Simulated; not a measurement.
# RbLuS2: how the settings move a single-point run

How sensitive is a single-point run of RbLuS2 to its settings? A reference run comes first, then two runs with altered input.

Method: reference: DFT, PBE, all-electron LAPW, scalar-relativistic.

## (1) The starting structure

It takes space group R-3m (No. 166, trigonal). The conventional cell has a = 3.991 Å, b = 3.991 Å, c = 22.838 Å, α = 90.00°, β = 90.00°, γ = 120.00°. Around Rb (site symmetry -3m) lie 6 S at 3.29 Å. Around Lu (site symmetry -3m) lie 6 S at 2.72 Å. S (site symmetry 3m) has 3 Lu at 2.72 Å and 3 Rb at 3.29 Å as nearest neighbours.

As a file:

```cif
data_structure
_symmetry_space_group_name_H-M 'P 1'
_symmetry_Int_Tables_number 1
_cell_length_a 7.9537
_cell_length_b 7.9537
_cell_length_c 7.9537
_cell_angle_alpha 29.060
_cell_angle_beta 29.060
_cell_angle_gamma 29.060
_cell_volume 105.01
loop_
_atom_site_label
_atom_site_type_symbol
_atom_site_fract_x
_atom_site_fract_y
_atom_site_fract_z
_atom_site_occupancy
Rb1 Rb 0.00000 0.00000 0.00000 1
Lu1 Lu 0.50000 0.50000 0.50000 1
S1 S 0.23030 0.23030 0.23030 1
S2 S 0.76970 0.76970 0.76970 1
```

## (2) Baseline

input.yaml reads:

```yaml
crystal:
  lattice:
    - [1.9954984008, 1.1521015389, 7.61267]
    - [-1.9954984008, 1.1521015389, 7.61267]
    - [0.0, -2.3042030777, 7.61267]
  atoms:
    - { symbol: Rb, position: [0.0, 0.0, 0.0] }
    - { symbol: Lu, position: [0.5, 0.5, 0.5] }
    - { symbol: S, position: [0.2303, 0.2303, 0.2303] }
    - { symbol: S, position: [0.7697, 0.7697, 0.7697] }
kpoints:
  mp_grid: { grid: [9, 9, 9] }
  band_path:
    path:
      - [0.0, 0.0, 0.0]
      - [0.5, 0.5, 0.5]
      - [0.8180641346, 0.1819358654, 0.5]
      - [0.5, -0.1819358654, 0.1819358654]
      - [0.5, 0.0, 0.0]
      - [0.0, 0.0, 0.0]
      - [0.3409679327, -0.3409679327, 0.0]
      - [0.6590320673, 0.0, 0.3409679327]
      - [0.5, 0.0, 0.5]
    npoints: 14
scf:
  occupations: { method: fermi_dirac, width: 0.01 }
hamiltonian:
  xc: pbe
  pseudopotentials: { kind: all_electron, lapw: { basis_error: 0.001 } }
output:
  forces: true
  stress: true
  eigenvalues: true
  populations: true
  dos: { projected: true, de: 0.2, e_range: [-14, 8] }
```

Started as:

```
$ dft run input.yaml --threads 1 --pin off --max-ram 3072MiB --backend cpu --events-out ev --progress --plain --runs-dir out
```

From the output:

```text
[...]
Basis set: ecut = 219.92835170207113 eV, 781 PW (Γ), FFT grids on a1−a3, a2−a3, a3, exchange–correlation at level 2
[...]
k-points: 85 of 729
[...]
SCF iter   1: F=—  HF=-499099.451376 eV  |F-HF|=—  |Δ(HF+E_count)|=         —  Δρ=3.80e-2  dr2=3.27e0  ethr=3.72e-3  ⟨swp⟩=2.0  Hψ=28297  notcnv=0
preconditioner: auto → Resta (q_TF=auto, 2.649 Å⁻¹)  ε∞=3.9  [insulator: Δε(μ)=3.357 eV  Ē_g=14.084 eV  σ=0.010 eV  W_gap=1.00  n_scr=36 (ndim 8)  ℏωp=24.0 eV  f_vac=0.097  D(μ)=0.00/eV (n_scr^D=0)  ε∞_Penn≈3.9]
SCF iter   2: F=—  HF=-499098.409302 eV  |F-HF|=—  |Δ(HF+E_count)|=    1.04e0  Δρ=1.59e-2  dr2=6.33e-1  ethr=3.72e-3  ⟨swp⟩=2.6  Hψ=13396  notcnv=0
[...]
SCF iter   9: F=—  HF=-499098.300029 eV  |F-HF|=—  |Δ(HF+E_count)|=   7.16e-6  Δρ=1.25e-5  dr2=2.85e-7  ethr=4.81e-9  ⟨swp⟩=3.0  Hψ=14685  notcnv=0
SCF iter  10: F=-499098.300029 eV  HF=-499098.300029 eV  |F-HF|=1.05e-8  |Δ(HF+E_count)|=   6.19e-7  Δρ=4.09e-6  dr2=3.66e-8  ethr=3.24e-10  ⟨swp⟩=3.0  Hψ=14709  notcnv=0
[...]
SCF converged after 10 iterations
Free energy (F): -499098.300029 eV
[...]
E sigma→0 (E₀):  -499098.300029 eV
Fermi energy:    9.438930 eV
[...]
  P = ⅓ Tr σ = 0.4309 GPa (4.309 kbar)
[...]
```

Wall time 2.5 min (1 thread, shared host).

## (3) Changing settings: mp_grid.grid [11, 11, 11]

input.yaml: that of step 2 with these lines changed.

```diff
@@ -11,3 +11,3 @@
 kpoints:
-  mp_grid: { grid: [9, 9, 9] }
+  mp_grid: { grid: [11, 11, 11] }
   band_path:
@@ -34,2 +34 @@
   populations: true
-  dos: { projected: true, de: 0.2, e_range: [-14, 8] }
```

Started as:

```
$ dft run input.yaml --threads 1 --pin off --max-ram 3072MiB --backend cpu --events-out ev --progress --plain --runs-dir out
```

The log of the run:

```text
Rb: projections on atomic orbitals take those of the free atom 1s2 2s2 2p6 3s2 3p6 3d10 4s2 4p6 5s1, of charge +0.00 (hamiltonian.pseudopotentials.projection_atoms)
Lu: projections on atomic orbitals take those of the free atom 1s2 2s2 2p6 3s2 3p6 3d10 4s2 4p6 4d10 4f14 5s2 5p6 5d1 6s2, of charge +0.00 (hamiltonian.pseudopotentials.projection_atoms)
S: projections on atomic orbitals take those of the free atom 1s2 2s2 2p6 3s2 3p4, of charge +0.00 (hamiltonian.pseudopotentials.projection_atoms)
LAPW: plane waves up to 7.598 Å⁻¹, error target 1.0e-3 eV per atom; small_component_spin mean_spin; S in spheres of 1.160 Å, 14 of its electrons in bands, Dirac shells []; Rb in spheres of 1.564 Å, 25 of its electrons in bands, Dirac shells []; Lu in spheres of 1.564 Å, 35 of its electrons in bands, Dirac shells []
Engine: dft
Pseudopotentials: kind: all_electron
Pseudopotential: Rb, LAPW, valence charge 25, Koelling and Harmon's equation, gaussian nucleus
Pseudopotential: Lu, LAPW, valence charge 35, Koelling and Harmon's equation, gaussian nucleus
Pseudopotential: S, LAPW, valence charge 14, Koelling and Harmon's equation, gaussian nucleus
Functional definition: PBE
  parameter kappa = 0.804
  parameter beta = 0.06672455060314922
  exchange = pbe_x(kappa = kappa, mu = beta*pi^2/3)
  correlation = pbe_c(beta = beta)
Crystal: 4 atoms, lattice volume = 105.010 Å³
Basis set: ecut = 219.92835170207113 eV, 781 PW (Γ), FFT grids on a1−a3, a2−a3, a3, exchange–correlation at level 2
Bands: 53, of which v1, the nominal top of the filled ones, is band 44 counted from 1 (43 counted from 0)
Symmetry: 12 space group operations
Space group: R-3m (ITA 166), of the structure as read, at distance tolerance 4.7e-5 Å
k-points: 146 of 1331
Non-local potential: Rb, projectors of the file, none
Non-local potential: Lu, projectors of the file, none
Non-local potential: S, projectors of the file, none
Initial density: superposition of atomic densities (chi_scale 0.1, normalization cell, long waves kept (reshape's long-wave potential 0.28 eV rms))
Initial wavefunctions: plane waves of lowest kinetic energy (no species holds an atomic orbital)
Functional: x = pbe(κ = 0.804, μ = 0.2195149727645171), c = pbe(β = 0.06672455060314922)
iter 1 solved again at ethr=3.72e-3 eV; its pass at ethr=1.00e-1 eV (dr2=3.27e0 eV) is discarded
SCF iter   1: F=—  HF=-499099.451380 eV  |F-HF|=—  |Δ(HF+E_count)|=         —  Δρ=3.80e-2  dr2=3.27e0  ethr=3.72e-3  ⟨swp⟩=2.0  Hψ=48610  notcnv=0
preconditioner: auto → Resta (q_TF=auto, 2.649 Å⁻¹)  ε∞=3.9  [insulator: Δε(μ)=3.346 eV  Ē_g=14.084 eV  σ=0.010 eV  W_gap=1.00  n_scr=36 (ndim 8)  ℏωp=24.0 eV  f_vac=0.097  D(μ)=0.00/eV (n_scr^D=0)  ε∞_Penn≈3.9]
SCF iter   2: F=—  HF=-499098.409326 eV  |F-HF|=—  |Δ(HF+E_count)|=    1.04e0  Δρ=1.59e-2  dr2=6.33e-1  ethr=3.72e-3  ⟨swp⟩=2.5  Hψ=23026  notcnv=0
SCF iter   3: F=—  HF=-499098.365637 eV  |F-HF|=—  |Δ(HF+E_count)|=   4.37e-2  Δρ=9.21e-3  dr2=2.04e-1  ethr=7.19e-4  ⟨swp⟩=2.3  Hψ=24852  notcnv=0
SCF iter   4: F=—  HF=-499098.301530 eV  |F-HF|=—  |Δ(HF+E_count)|=   6.41e-2  Δρ=5.07e-3  dr2=6.20e-2  ethr=2.31e-4  ⟨swp⟩=2.0  Hψ=24685  notcnv=0
iter 5 solved again at ethr=6.69e-6 eV; its pass at ethr=7.05e-5 eV (dr2=5.89e-3 eV) is discarded
SCF iter   5: F=—  HF=-499098.296248 eV  |F-HF|=—  |Δ(HF+E_count)|=         —  Δρ=1.76e-3  dr2=5.88e-3  ethr=6.69e-6  ⟨swp⟩=2.0  Hψ=41701  notcnv=0
the basis was enlarged: its passes take 585.6 KiB over the memory plan, 1 of 1 planned eigensolver slots
SCF iter   6: F=—  HF=-499098.299469 eV  |F-HF|=—  |Δ(HF+E_count)|=   3.22e-3  Δρ=4.99e-4  dr2=4.57e-4  ethr=6.68e-6  ⟨swp⟩=3.0  Hψ=26097  notcnv=0
SCF iter   7: F=—  HF=-499098.300000 eV  |F-HF|=—  |Δ(HF+E_count)|=   5.31e-4  Δρ=1.36e-4  dr2=3.11e-5  ethr=5.19e-7  ⟨swp⟩=3.0  Hψ=26144  notcnv=0
SCF iter   8: F=—  HF=-499098.300056 eV  |F-HF|=—  |Δ(HF+E_count)|=   5.56e-5  Δρ=4.43e-5  dr2=4.23e-6  ethr=3.53e-8  ⟨swp⟩=3.0  Hψ=25655  notcnv=0
SCF iter   9: F=—  HF=-499098.300063 eV  |F-HF|=—  |Δ(HF+E_count)|=   7.17e-6  Δρ=1.25e-5  dr2=2.85e-7  ethr=4.81e-9  ⟨swp⟩=3.0  Hψ=25220  notcnv=0
SCF iter  10: F=-499098.300064 eV  HF=-499098.300064 eV  |F-HF|=9.72e-9  |Δ(HF+E_count)|=   6.19e-7  Δρ=4.09e-6  dr2=3.66e-8  ethr=3.24e-10  ⟨swp⟩=3.0  Hψ=25260  notcnv=0
SCF 1 converged in 10 iterations: F = -499098.300064 eV  dr2 = 3.66e-8
NSCF: frozen V_eff on 113 k-points
SCF converged after 10 iterations
Free energy (F): -499098.300064 eV
Harris-Foulkes:  -499098.300064 eV  (|F-HF|=9.72e-9)
Internal energy: -499098.300064 eV  (E = F + TS)
E sigma→0 (E₀):  -499098.300064 eV
Fermi energy:    9.434329 eV
--- Per-component energies (eV) ---
  E_band       = -6509.193083
  E_kinetic    = 544738.794485
  E_xc         = -12353.112558
  E_electrostatic = -1031483.981991  (all electrons and nuclei)
  E_smearing   = -0.000000  (= −TS)
  E_closure    = -0.000000  (closes the sum)
  E_atoms      = -499077.420293  (free atoms, spherical and without spin; not in F)
  Σ components = -499098.300064   (vs F -499098.300064, Δ=0.00e0)
  Basis errors (estimates in eV, not in F): energy 3.5e-4 per atom: plane waves 3.1e-4 (1.8e-4 summed), levels above the bands 1.4e-261, relativity 9.4e-8, radial functions 4.2e-5, core shells 1.0e-6; eigenvalues (radial functions only) 1.4e-5; not estimated: angular momenta, meshes, grids; target (lapw.basis_error) 1.0e-3; muffin-tin radii S 1.160 Å, Rb 1.564 Å, Lu 1.564 Å
--- Forces (eV/Å), atoms counted from 1 ---
  atom   1  Rb     0.00000000     0.00000000    -0.00000000
  atom   2  Lu    -0.00000000    -0.00000000    -0.00000000
  atom   3  S     -0.00000000    -0.00000000    -0.06350062
  atom   4  S      0.00000000     0.00000000     0.06350062
  max |Σ_I F_I| component: 3.57e-30 eV/Å
--- Stress (GPa, compression-positive) ---
        0.359946       0.000000      -0.000000
        0.000000       0.359946       0.000000
       -0.000000       0.000000       0.572041
  P = ⅓ Tr σ = 0.4306 GPa (4.306 kbar)
--- Band table (eV; the first three rows and the last of 146) ---
  k-point 0: bands = ["-210.4709", "-210.4709", "-210.4486", "-195.3950", "-195.3950", "-177.4416", "-177.4354", "-177.4354", "-177.4212", "-177.4212", "-140.1641", "-140.1641", "-140.1641", "-140.1641", "-140.1614", "-140.1614", "-89.6400", "-89.6400", "-89.6227", "-89.6227", "-89.6180", "-46.7382", "-17.7309", "-17.4735", "-17.3660", "-17.3660", "-3.3923", "-3.0085", "-1.6285", "-1.6285", "-1.2213", "4.4896", "4.4896", "4.5097", "4.5247", "4.5421", "4.5421", "4.5734", "5.0876", "6.6023", "6.6023", "8.0200", "8.2747", "8.2747", "11.5139", "11.9660", "12.0247", "12.0247", "13.8414", "13.9791", "13.9791", "14.7429", "15.9924"]
  k-point 1: bands = ["-210.4709", "-210.4709", "-210.4486", "-195.3950", "-195.3950", "-177.4416", "-177.4354", "-177.4354", "-177.4212", "-177.4212", "-140.1641", "-140.1641", "-140.1641", "-140.1641", "-140.1614", "-140.1614", "-89.6400", "-89.6400", "-89.6227", "-89.6227", "-89.6180", "-46.7379", "-17.7263", "-17.4716", "-17.3752", "-17.3680", "-3.3479", "-2.9806", "-1.6722", "-1.6407", "-1.2528", "4.4884", "4.4921", "4.5117", "4.5255", "4.5357", "4.5418", "4.5693", "5.1916", "6.5053", "6.6313", "7.8671", "8.0289", "8.1650", "11.7243", "11.8952", "12.2094", "12.3280", "13.5445", "14.0309", "14.5881", "14.7658", "15.8053"]
  k-point 2: bands = ["-210.4709", "-210.4709", "-210.4486", "-195.3950", "-195.3950", "-177.4416", "-177.4354", "-177.4354", "-177.4212", "-177.4212", "-140.1641", "-140.1641", "-140.1641", "-140.1641", "-140.1614", "-140.1614", "-89.6400", "-89.6400", "-89.6227", "-89.6227", "-89.6180", "-46.7374", "-17.7138", "-17.4665", "-17.3998", "-17.3734", "-3.2240", "-2.9161", "-1.7754", "-1.6729", "-1.3328", "4.4864", "4.4987", "4.5147", "4.5265", "4.5289", "4.5411", "4.5594", "5.4343", "6.2862", "6.7046", "7.1003", "7.9119", "7.9812", "11.6223", "12.2000", "12.6543", "12.9735", "13.5817", "14.1954", "14.3715", "15.4517", "15.9407"]
  k-point 145: bands = ["-210.4709", "-210.4709", "-210.4486", "-195.3950", "-195.3950", "-177.4416", "-177.4354", "-177.4354", "-177.4212", "-177.4212", "-140.1641", "-140.1641", "-140.1641", "-140.1641", "-140.1614", "-140.1614", "-89.6400", "-89.6400", "-89.6227", "-89.6227", "-89.6180", "-46.7379", "-17.7275", "-17.4702", "-17.3752", "-17.3680", "-3.5798", "-2.5568", "-1.6521", "-1.6407", "-1.5023", "4.4876", "4.4916", "4.4947", "4.5255", "4.5379", "4.5417", "4.5694", "5.5754", "6.3794", "6.6653", "7.4919", "7.8905", "8.0927", "11.7997", "12.2531", "12.2711", "12.7355", "13.4667", "14.3620", "14.5068", "14.9528", "15.3260"]
--- Löwdin populations: 4 sites ---
  site symbol       q [e]
     0     Rb     36.2299
     1     Lu     70.3541
     2      S     16.6385
     3      S     16.6385
  spilling = 0.000993 (of n_electrons = 140.000000)
```

It took 5.3 min on 1 thread, shared host.

Changing the k-point mesh leaves the energy as it was (0.0 meV/atom).

(Part 1 of 2 ends here.)
